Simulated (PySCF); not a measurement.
# SiH4O4: NMR shifts at several levels of theory

Aim: compute the NMR shifts of SiH4O4 (`O[Si](O)(O)O`) at several levels, and see how far they spread and what each costs.

Computed with PySCF 2.14.0, with density-fitted response routines of our own, on a single molecule in the gas phase. Atoms are numbered from 0 throughout.

**What was measured.**

C. Corminboeuf, T. Heine, J. Weber, Chem. Phys. Lett. 357 (2002) 1 reports, for a solution: 29Si shift of Si1 against TMS -72.21 ppm.

The runs below are set against these values where they give the same quantity.

### Step 1. Starting geometry

9 atoms, charge 0, multiplicity 1; geometry from: GFN2-xTB.

Bonds of the start (Å): O0–Si1 1.62, Si1–O2 1.62, Si1–O3 1.62, Si1–O4 1.62, O0–H5 0.95, O2–H6 0.95, O3–H7 0.95, O4–H8 0.95.

### Step 2. Relaxing the molecule at PBE0-D3(BJ)/def2-SVP

Job settings and geometry (Å):

```
{"job": {"xc": "PBE0", "basis": "def2-SVP", "d3": "d3bj", "grid": 1, "kind": "geom"}, "charge": 0, "multiplicity": 1}
O      0.059690     0.969150    -1.307950
Si     0.003460     0.000520    -0.004850
O     -0.989580     0.714060     1.064890
O     -0.478100    -1.459230    -0.530840
O      1.421940    -0.222290     0.755110
H      0.136590     1.908850    -1.172660
H     -1.006760     0.383200     1.957780
H     -1.195320    -1.502310    -1.155940
H      2.075200    -0.779960     0.344100
```

The log of the run:

```text
step   0  E = -592.22498120  max force = 0.015046
step   1  E = -592.22654590  max force = 0.003828
step   2  E = -592.22680848  max force = 0.000920
step   3  E = -592.22693461  max force = 0.001066
step   4  E = -592.22697845  max force = 0.001027
step   5  E = -592.22706122  max force = 0.000671
step   6  E = -592.22710851  max force = 0.000495
step   7  E = -592.22712824  max force = 0.000253
step   8  E = -592.22712971  max force = 0.000075
optimisation converged
```

Run time: 27 s. Hardware: 1 thread, shared host.

The steps of the relaxation:

```tsv
step	energy from step 0 (eV)	largest force component (eV/Å)
0	0.0000	0.7737
1	-0.0426	0.1968
2	-0.0497	0.0473
3	-0.0532	0.0548
4	-0.0543	0.0528
5	-0.0566	0.0345
6	-0.0579	0.0255
7	-0.0584	0.0130
8	-0.0585	0.0039
```

Distances of close pairs at the start and the end, largest changes first:

```tsv
bond	before (Å)	after (Å)	change (Å)
Si1–O4	1.625	1.648	+0.023
O0–Si1	1.625	1.648	+0.023
Si1–O2	1.625	1.648	+0.023
Si1–O3	1.625	1.647	+0.023
O4–H8	0.952	0.962	+0.009
O2–H6	0.952	0.962	+0.009
O3–H7	0.952	0.962	+0.009
O0–H5	0.952	0.962	+0.009
```

The next job starts from the end point, and lists it.

```tsv
at the end point	value
point group (found at 0.08 Å tolerance)	S4
rotational constants (GHz, main isotopes)	4.084, 4.077, 3.613
dipole moment (D)	0.02
```

### Step 3. NMR shieldings: PBE0/cc-pVDZ

Job settings and geometry (Å):

```
{"job": {"kind": "nmr", "xc": "PBE0", "basis": "cc-pVDZ", "pop": true}, "charge": 0, "multiplicity": 1}
O      0.029359     0.965753    -1.342205
Si     0.001183     0.002631    -0.005384
O     -1.021645     0.725127     1.065727
O     -0.437064    -1.496380    -0.529851
O      1.434569    -0.187636     0.785048
H     -0.053417     1.907983    -1.169461
H     -0.884453     0.481098     1.985647
H     -1.044559    -1.506790    -1.275113
H      2.003146    -0.879796     0.435233
```

Level: GIAO PBE0/cc-pVDZ NMR shielding, non-relativistic, gas phase.

The log of the run:

```text
coarse grid: 8448 points
cycle   1  E = -592.2699454690  dE =  8.189e-01  |g| = 1.230e+00  |ddm| = 5.633e+00
cycle   2  E = -592.0767523551  dE =  1.932e-01  |g| = 1.599e+00  |ddm| = 3.556e+00
cycle   3  E = -592.5446892888  dE = -4.679e-01  |g| = 4.532e-02  |ddm| = 2.007e+00
cycle   4  E = -592.5450886988  dE = -3.994e-04  |g| = 1.136e-02  |ddm| = 1.191e-01
cycle   5  E = -592.5451168984  dE = -2.820e-05  |g| = 2.153e-03  |ddm| = 3.384e-02
cycle   6  E = -592.5451177872  dE = -8.888e-07  |g| = 3.181e-04  |ddm| = 5.553e-03
final grid: 78248 points
cycle   7  E = -592.5465399200  dE = -2.196e-05  |g| = 5.255e-03  |ddm| = 2.641e-02
cycle   8  E = -592.5465366306  dE =  3.289e-06  |g| = 6.798e-03  |ddm| = 1.668e-02
cycle   9  E = -592.5465449800  dE = -8.349e-06  |g| = 1.692e-04  |ddm| = 8.933e-03
cycle  10  E = -592.5465449847  dE = -4.687e-09  |g| = 1.033e-04  |ddm| = 5.892e-04
cycle  11  E = -592.5465449866  dE = -1.918e-09  |g| = 3.547e-05  |ddm| = 2.056e-04
cycle  12  E = -592.5465449868  dE = -2.326e-10  |g| = 6.024e-06  |ddm| = 5.916e-05
converged SCF energy = -592.5465449868

GIAO shielding tensors (ppm)
atom      isotropic    diamagn.    paramagn.     s11        s22        s33       span
  0 O      299.433     384.235     -84.802    279.505    283.653    335.142     55.637
  1 Si     478.493     887.011    -408.518    470.722    470.880    493.877     23.154
  2 O      299.235     384.244     -85.009    279.255    283.407    335.042     55.787
  3 O      299.572     384.235     -84.663    279.666    283.689    335.360     55.694
  4 O      299.298     384.263     -84.965    279.430    283.225    335.239     55.809
  5 H       30.224      31.695      -1.471     22.199     25.156     43.317     21.118
  6 H       30.226      31.709      -1.483     22.193     25.210     43.275     21.082
  7 H       30.221      31.698      -1.478     22.181     25.185     43.296     21.115
  8 H       30.224      31.704      -1.481     22.188     25.199     43.284     21.096
```

Wall time 6.3 s (1 thread, shared host).

The references, computed at this level on geometries of the same kind, shield at (ppm): 1H TMS 31.29, 29Si TMS 418.6, 17O H2O 343.3. Their shielding less the atom's gives the shift. The references are single molecules in the gas phase, so shifts against H2O, NH3, PH3, H3PO4 or CFCl3 are not on the usual liquid scales and can be off by tens of ppm. Atoms listed in one row are averaged.

```tsv
atoms	environment	σ (ppm)	δ (ppm)	measured
H5, H6, H7, H8	hydrogen on an oxygen bonded to Si	30.22	1.07	–
O0, O2, O3, O4	oxygen bonded to Si, H	299.4	44.0	–
Si1	silicon bonded to 4 O	478.5	-59.9	-72.2
```

Sources of the measured values: solution, alcohol/water; C. Corminboeuf, T. Heine, J. Weber, Chem. Phys. Lett. 357 (2002) 1, against TMS.

Charges from the same density, by scheme (e):

```tsv
atoms	Mulliken	IAO	Hirshfeld	ESP fit
O0, O2, O3, O4	-0.35	-0.79	-0.31	-0.71
Si1	0.70	1.66	0.53	1.07
```

Mayer bond orders: O0–Si1 1.21, Si1–O2 1.21, Si1–O3 1.21, Si1–O4 1.21.

### Step 4. NMR shieldings: PBE0/cc-pVTZ

Same as in step 3 but for these lines:

```diff
@@ -1,2 +1,2 @@
-{"job": {"kind": "nmr", "xc": "PBE0", "basis": "cc-pVDZ", "pop": true}, "charge": 0, "multiplicity": 1}
+{"job": {"kind": "nmr", "xc": "PBE0", "basis": "cc-pVTZ", "pop": true}, "charge": 0, "multiplicity": 1}
 O      0.029359     0.965753    -1.342205
```

With the program's defaults for keys left out, this is: GIAO PBE0/cc-pVTZ NMR shielding, non-relativistic, gas phase.

The log of the run:

```text
coarse grid: 8448 points
cycle   1  E = -592.4422374957  dE =  7.504e-01  |g| = 1.285e+00  |ddm| = 5.750e+00
cycle   2  E = -592.1937061681  dE =  2.485e-01  |g| = 1.770e+00  |ddm| = 3.178e+00
cycle   3  E = -592.7191863539  dE = -5.255e-01  |g| = 4.705e-02  |ddm| = 1.835e+00
cycle   4  E = -592.7195553006  dE = -3.689e-04  |g| = 1.375e-02  |ddm| = 8.163e-02
cycle   5  E = -592.7195923675  dE = -3.707e-05  |g| = 3.312e-03  |ddm| = 2.283e-02
cycle   6  E = -592.7195943165  dE = -1.949e-06  |g| = 3.981e-04  |ddm| = 5.401e-03
final grid: 78248 points
cycle   7  E = -592.7048946005  dE = -5.493e-05  |g| = 7.114e-03  |ddm| = 6.046e-02
cycle   8  E = -592.7048885878  dE =  6.013e-06  |g| = 9.229e-03  |ddm| = 1.668e-02
cycle   9  E = -592.7049019014  dE = -1.331e-05  |g| = 3.692e-04  |ddm| = 9.810e-03
cycle  10  E = -592.7049019215  dE = -2.008e-08  |g| = 7.474e-05  |ddm| = 3.988e-04
cycle  11  E = -592.7049019220  dE = -4.488e-10  |g| = 5.312e-05  |ddm| = 1.284e-04
cycle  12  E = -592.7049019224  dE = -4.654e-10  |g| = 4.534e-06  |ddm| = 5.747e-05
converged SCF energy = -592.7049019224

GIAO shielding tensors (ppm)
atom      isotropic    diamagn.    paramagn.     s11        s22        s33       span
  0 O      286.536     379.964     -93.428    262.850    267.856    328.902     66.052
  1 Si     411.147     887.089    -475.942    402.790    402.963    427.688     24.898
  2 O      286.319     380.004     -93.685    262.654    267.540    328.764     66.111
  3 O      286.630     379.998     -93.368    262.983    267.815    329.091     66.108
  4 O      286.368     380.043     -93.675    262.783    267.374    328.947     66.164
  5 H       29.725      31.064      -1.338     21.747     24.587     42.842     21.095
  6 H       29.724      31.078      -1.355     21.742     24.636     42.793     21.052
  7 H       29.718      31.061      -1.342     21.729     24.610     42.816     21.087
  8 H       29.720      31.067      -1.347     21.735     24.623     42.800     21.065
```

Wall time 20 s (1 thread, shared host).

This run: δ O0 48.4, Si1 -51.2, H5 1.57 ppm (means over like atoms).

### Step 5. Nuclear shieldings: PBE0/aug-cc-pVDZ

Same as in step 4 but for these lines:

```diff
@@ -1,2 +1,2 @@
-{"job": {"kind": "nmr", "xc": "PBE0", "basis": "cc-pVTZ", "pop": true}, "charge": 0, "multiplicity": 1}
+{"job": {"kind": "nmr", "xc": "PBE0", "basis": "aug-cc-pVDZ", "pop": true}, "charge": 0, "multiplicity": 1}
 O      0.029359     0.965753    -1.342205
```

Method: GIAO PBE0/aug-cc-pVDZ NMR shielding, non-relativistic, gas phase.

The log of the run:

```text
coarse grid: 8448 points
cycle   1  E = -592.3323040782  dE =  7.870e-01  |g| = 1.197e+00  |ddm| = 6.222e+00
cycle   2  E = -592.0683831442  dE =  2.639e-01  |g| = 1.683e+00  |ddm| = 3.564e+00
cycle   3  E = -592.5947828670  dE = -5.264e-01  |g| = 4.595e-02  |ddm| = 2.042e+00
cycle   4  E = -592.5951821408  dE = -3.993e-04  |g| = 6.152e-03  |ddm| = 9.218e-02
cycle   5  E = -592.5951886625  dE = -6.522e-06  |g| = 7.193e-04  |ddm| = 9.413e-03
final grid: 78248 points
cycle   6  E = -592.5966507222  dE = -2.311e-05  |g| = 6.067e-03  |ddm| = 4.876e-02
cycle   7  E = -592.5966450371  dE =  5.685e-06  |g| = 8.282e-03  |ddm| = 1.864e-02
cycle   8  E = -592.5966573068  dE = -1.227e-05  |g| = 2.486e-04  |ddm| = 1.035e-02
cycle   9  E = -592.5966573157  dE = -8.879e-09  |g| = 1.643e-04  |ddm| = 7.582e-04
cycle  10  E = -592.5966573205  dE = -4.752e-09  |g| = 5.141e-05  |ddm| = 2.569e-04
cycle  11  E = -592.5966573210  dE = -5.169e-10  |g| = 5.344e-06  |ddm| = 8.751e-05
converged SCF energy = -592.5966573210

GIAO shielding tensors (ppm)
atom      isotropic    diamagn.    paramagn.     s11        s22        s33       span
  0 O      293.133     384.378     -91.245    272.300    275.026    332.072     59.772
  1 Si     455.530     861.787    -406.256    449.703    449.893    466.995     17.291
  2 O      292.974     384.432     -91.458    271.999    274.975    331.948     59.949
  3 O      293.220     384.303     -91.083    272.268    275.158    332.234     59.966
  4 O      292.984     384.395     -91.411    271.960    274.860    332.131     60.171
  5 H       30.152      33.481      -3.329     22.158     25.206     43.092     20.934
  6 H       30.150      33.455      -3.305     22.149     25.255     43.046     20.897
  7 H       30.145      33.470      -3.325     22.137     25.230     43.067     20.929
  8 H       30.146      33.465      -3.320     22.142     25.244     43.052     20.910
```

Run time: 13 s. Hardware: 1 thread, shared host.

In short: δ O0 42.8, Si1 -38.8, H5 1.25 ppm (means over like atoms).

### Step 6. NMR shieldings: PBE0/IGLO-III

Same as in step 5 but for these lines:

```diff
@@ -1,2 +1,2 @@
-{"job": {"kind": "nmr", "xc": "PBE0", "basis": "aug-cc-pVDZ", "pop": true}, "charge": 0, "multiplicity": 1}
+{"job": {"kind": "nmr", "xc": "PBE0", "basis": "IGLO-III", "pop": true}, "charge": 0, "multiplicity": 1}
 O      0.029359     0.965753    -1.342205
```

With the program's defaults for keys left out, this is: GIAO PBE0/IGLO-III NMR shielding, non-relativistic, gas phase.

The log of the run:

```text
coarse grid: 8448 points
cycle   1  E = -592.4426262334  dE =  7.327e-01  |g| = 1.295e+00  |ddm| = 2.136e+00
cycle   2  E = -592.1565051451  dE =  2.861e-01  |g| = 1.833e+00  |ddm| = 1.274e+00
cycle   3  E = -592.7224315908  dE = -5.659e-01  |g| = 4.956e-02  |ddm| = 8.094e-01
cycle   4  E = -592.7228234478  dE = -3.919e-04  |g| = 1.070e-02  |ddm| = 2.444e-02
cycle   5  E = -592.7228418093  dE = -1.836e-05  |g| = 2.963e-03  |ddm| = 7.696e-03
cycle   6  E = -592.7228434605  dE = -1.651e-06  |g| = 5.943e-04  |ddm| = 2.119e-03
final grid: 78248 points
cycle   7  E = -592.7292350019  dE = -1.009e-04  |g| = 6.234e-03  |ddm| = 2.794e-02
cycle   8  E = -592.7292309418  dE =  4.060e-06  |g| = 7.593e-03  |ddm| = 4.617e-03
cycle   9  E = -592.7292399221  dE = -8.980e-06  |g| = 6.849e-04  |ddm| = 2.960e-03
cycle  10  E = -592.7292399891  dE = -6.700e-08  |g| = 1.423e-04  |ddm| = 2.890e-04
cycle  11  E = -592.7292399922  dE = -3.076e-09  |g| = 6.605e-05  |ddm| = 9.220e-05
cycle  12  E = -592.7292399928  dE = -6.440e-10  |g| = 1.766e-05  |ddm| = 2.913e-05
converged SCF energy = -592.7292399928

GIAO shielding tensors (ppm)
atom      isotropic    diamagn.    paramagn.     s11        s22        s33       span
  0 O      279.552     386.838    -107.286    255.100    258.102    325.453     70.353
  1 Si     412.483     892.587    -480.104    403.993    404.153    429.302     25.310
  2 O      279.344     386.930    -107.587    254.936    257.822    325.272     70.335
  3 O      279.634     386.908    -107.275    255.225    258.059    325.617     70.393
  4 O      279.378     386.982    -107.604    255.034    257.629    325.472     70.439
  5 H       29.950      31.088      -1.138     22.113     24.990     42.747     20.634
  6 H       29.946      31.091      -1.145     22.104     25.034     42.700     20.596
  7 H       29.941      31.079      -1.138     22.090     25.010     42.722     20.632
  8 H       29.941      31.089      -1.148     22.096     25.021     42.706     20.610
```

It took 20 s on 1 thread, shared host.

In short: δ O0 47.7, Si1 -67.1, H5 1.43 ppm (means over like atoms).

### Step 7. Shielding tensors: PBE0/pcSseg-0

Same as in step 6 but for these lines:

```diff
@@ -1,2 +1,2 @@
-{"job": {"kind": "nmr", "xc": "PBE0", "basis": "IGLO-III", "pop": true}, "charge": 0, "multiplicity": 1}
+{"job": {"kind": "nmr", "xc": "PBE0", "basis": "pcSseg-0", "pop": true}, "charge": 0, "multiplicity": 1}
 O      0.029359     0.965753    -1.342205
```

Level: GIAO PBE0/pcSseg-0 NMR shielding, non-relativistic, gas phase.

The log of the run:

```text
coarse grid: 8448 points
cycle   1  E = -591.2626921292  dE =  7.841e-01  |g| = 1.161e+00  |ddm| = 3.050e+00
cycle   2  E = -591.1589519652  dE =  1.037e-01  |g| = 1.414e+00  |ddm| = 2.171e+00
cycle   3  E = -591.5003471278  dE = -3.414e-01  |g| = 1.661e-02  |ddm| = 1.220e+00
cycle   4  E = -591.5004040948  dE = -5.697e-05  |g| = 2.174e-03  |ddm| = 2.050e-02
cycle   5  E = -591.5004055648  dE = -1.470e-06  |g| = 1.013e-03  |ddm| = 4.998e-03
final grid: 78248 points
cycle   6  E = -591.4581114587  dE = -3.112e-05  |g| = 1.748e-03  |ddm| = 1.201e-02
cycle   7  E = -591.4581113018  dE =  1.569e-07  |g| = 2.107e-03  |ddm| = 3.387e-03
cycle   8  E = -591.4581120621  dE = -7.603e-07  |g| = 2.305e-04  |ddm| = 1.815e-03
cycle   9  E = -591.4581120712  dE = -9.132e-09  |g| = 8.798e-05  |ddm| = 2.888e-04
cycle  10  E = -591.4581120726  dE = -1.396e-09  |g| = 2.406e-05  |ddm| = 9.639e-05
cycle  11  E = -591.4581120727  dE = -1.045e-10  |g| = 2.405e-06  |ddm| = 2.330e-05
converged SCF energy = -591.4581120727

GIAO shielding tensors (ppm)
atom      isotropic    diamagn.    paramagn.     s11        s22        s33       span
  0 O      313.545     400.166     -86.621    292.360    308.700    339.575     47.214
  1 Si     399.407     874.425    -475.017    388.200    388.440    421.581     33.380
  2 O      313.211     400.162     -86.951    291.682    308.686    339.265     47.583
  3 O      313.631     400.167     -86.537    292.175    309.005    339.713     47.538
  4 O      313.377     400.176     -86.799    291.915    308.565    339.652     47.737
  5 H       31.403      30.614       0.789     23.496     26.140     44.573     21.077
  6 H       31.401      30.627       0.774     23.491     26.195     44.516     21.025
  7 H       31.392      30.621       0.770     23.472     26.166     44.537     21.065
  8 H       31.399      30.624       0.775     23.489     26.181     44.528     21.039
```

Wall time 3.3 s (1 thread, shared host).

This run: δ O0 24.4, Si1 -50.9, H5 1.43 ppm (means over like atoms).

### Step 8. Comparing the runs: NMR shifts

Shifts (ppm), means over like atoms, with basis size and wall time:

```tsv
run	H5	O0	Si1	functions	time
PBE0/cc-pVDZ	1.07	44.0	-59.9	94	6.3 s
PBE0/cc-pVTZ	1.57	48.4	-51.2	210	20 s
PBE0/aug-cc-pVDZ	1.25	42.8	-38.8	155	13 s
PBE0/IGLO-III	1.43	47.7	-67.1	224	20 s
PBE0/pcSseg-0	1.43	24.4	-50.9	57	3.3 s
measured	–	–	-72.2	–	–
```

Measured: solution, alcohol/water; C. Corminboeuf, T. Heine, J. Weber, Chem. Phys. Lett. 357 (2002) 1.

### Step 9. What came out

| quantity | value |
| --- | --- |
| point group | S4 |
| rotational constants (main isotopes) | 4.08, 4.08, 3.61 GHz |
| 1H shifts against TMS (PBE0/cc-pVDZ, means over atoms taken as alike) | 1.07 ppm |
| 17O shifts against H2O (PBE0/cc-pVDZ, means over atoms taken as alike) | 44.0 ppm |
| 29Si shifts against TMS (PBE0/cc-pVDZ) | -59.9 ppm |
| measured, and computed on the same scale | Si1 δ -72.2, -59.9 ppm |
| range of the shift of Si1 | -67.1 to -38.8 ppm |

In words: Single values in the summary come from the first run of each kind that ended normally (PBE0/cc-pVDZ), which need not be the best level. Relaxing lowered the energy by 0.058 eV in 8 steps; the close pair that moved most is Si1–O4, from 1.625 to 1.648 Å. No frequency check was run at this level, so the end point may be a saddle. At PBE0/cc-pVDZ: The widest tensor belongs to O0, O2, O3, O4: span 56 ppm, with a paramagnetic part of -85 ppm. The one measured 29Si shift is missed by +12.3 ppm (computed less measured, unscaled). Vibration, temperature and solvent are missing from the calculation, and it holds one conformer, so part of the miss against the measured shifts is not the functional's. Across the 5 runs the shift of Si1 moves most, between -67.1 (PBE0/IGLO-III) and -38.8 ppm (PBE0/aug-cc-pVDZ). For the one measured 29Si shift, PBE0/IGLO-III misses least (5.1 ppm, 20 s) and PBE0/aug-cc-pVDZ most (33.4 ppm, 13 s); the quickest, PBE0/pcSseg-0, misses by 21.3 ppm in 3.3 s. One molecule ranks no method: errors cancel, and vibration and temperature are missing from all runs.
